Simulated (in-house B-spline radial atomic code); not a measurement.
# Te⁻: ionisation energy by several methods

How far do functionals differ on the ionisation energy of Te⁻? Each run solves Te⁻ and then the next ion ([Kr] 4d10 5s2 5p4).

Method: scalar-relativistic (X2C), several functionals, spin-polarised, exact exchange averaged over the configuration; spherical all-electron atom at the radial basis limit. Code: in-house B-spline radial atomic code version 1.

### 1 What is computed

| Property | Result |
| --- | --- |
| element | tellurium (Z = 52) |
| charge | -1 |
| electrons | 53 |
| configuration | [Kr] 4d10 5s2 5p5 |
| nucleus | Fermi, rms radius 4.742 fm |

The outer shells:

[Kr] 4d10 5s2 5p5
```
[Kr] core
4d [↑↓][↑↓][↑↓][↑↓][↑↓]
5s [↑↓]
5p [↑↓][↑↓][↑ ]
```

Where spins are not typed, each open shell is filled with up spins first.

The anion's configuration is assumed.

### 2 LC-ωPBE

Settings of the run:

```ini
Z = 52
electrons = 53.0
configuration = [Kr] 4d10 5s2 5p5
hamiltonian = x2c
method = lc_wpbe
spin_polarised = True
nucleus = fermi
rms_radius = 4.7423
mass_number = 130
atomic_mass = 129.906222745
speed_of_light = 137.035999084
exact_exchange = averaged over the configuration
```

Run with:

```sh
> python run_scf.py task.json out
```

task.json lists these runs, among others, and the program works through them in turn.

### 3 Hartree-Fock

Changes to the settings of step 2:

```diff
@@ -4,3 +4,3 @@
 hamiltonian = x2c
-method = lc_wpbe
+method = hf
 spin_polarised = True
```

### 4 BHandHLYP

Changes to the settings of step 3:

```diff
@@ -4,3 +4,3 @@
 hamiltonian = x2c
-method = hf
+method = bhandhlyp
 spin_polarised = True
```

### 5 M06-2X

Changes to the settings of step 4:

```diff
@@ -4,3 +4,3 @@
 hamiltonian = x2c
-method = bhandhlyp
+method = m062x
 spin_polarised = True
```

### 6 ωB97X

Changes to the settings of step 5:

```diff
@@ -4,3 +4,3 @@
 hamiltonian = x2c
-method = m062x
+method = wb97x
 spin_polarised = True
```

### 7 HSE06

Changes to the settings of step 6:

```diff
@@ -4,3 +4,3 @@
 hamiltonian = x2c
-method = wb97x
+method = hse06
 spin_polarised = True
```

Before running: The tabulated electron affinity is 1.97088 eV (measured; CRC Handbook (2014) and Andersen). What does each method give, and which comes nearest?

**Answer**, as computed:

| method | rung | total energy (hartree) | ΔSCF (eV) | −ε highest (eV) | ΔSCF less tabulated (eV) |
| --- | --- | --- | --- | --- | --- |
| BHandHLYP | global hybrid | -6793.8627 | 1.952 | 0.863 (5p down) | -0.019 |
| M06-2X | global hybrid | -6794.4692 | 1.874 | 1.043 (5p down) | -0.097 |
| LC-ωPBE | range-separated hybrid | -6793.4053 | 2.019 | 2.416 (5p down) | +0.048 |
| ωB97X | range-separated hybrid | -6794.1199 | 2.058 | 2.183 (5p down) | +0.087 |
| HSE06 | range-separated hybrid | -6793.4451 | 2.091 | -0.258 (5p down) | +0.121 |
| Hartree-Fock | Hartree-Fock | -6790.9858 | 1.070 | 1.891 (5p down) | -0.901 |

What this shows: Against the tabulated electron affinity, 1.97088 eV (measured; CRC Handbook (2014) and Andersen), the best here is BHandHLYP (-0.019 eV) and the worst Hartree-Fock (-0.901 eV, or 46 %). Mean absolute error by rung (exchange-only levels left out): global hybrid 0.06 eV, range-separated hybrid 0.09 eV, Hartree-Fock 0.90 eV. Relativistic terms that these runs lack can be as large as the gaps between close methods, so the nearest may be so by luck. Spin-orbit coupling is left out. Open shells are averaged (over orientations, and over spins where the run is restricted), while tables refer to the lowest levels. With HSE06 the last electron is unbound or reaches the edge of the box, so those values hang on the box.

**Sources of the measured values.**

CRC Handbook (2014) and Andersen reports: electron affinity of Te 1.97088 eV.

Run times: 6 timed runs behind this took 0.88 to 5.3 s of wall time each (median 3 s), on one thread (processor not recorded).
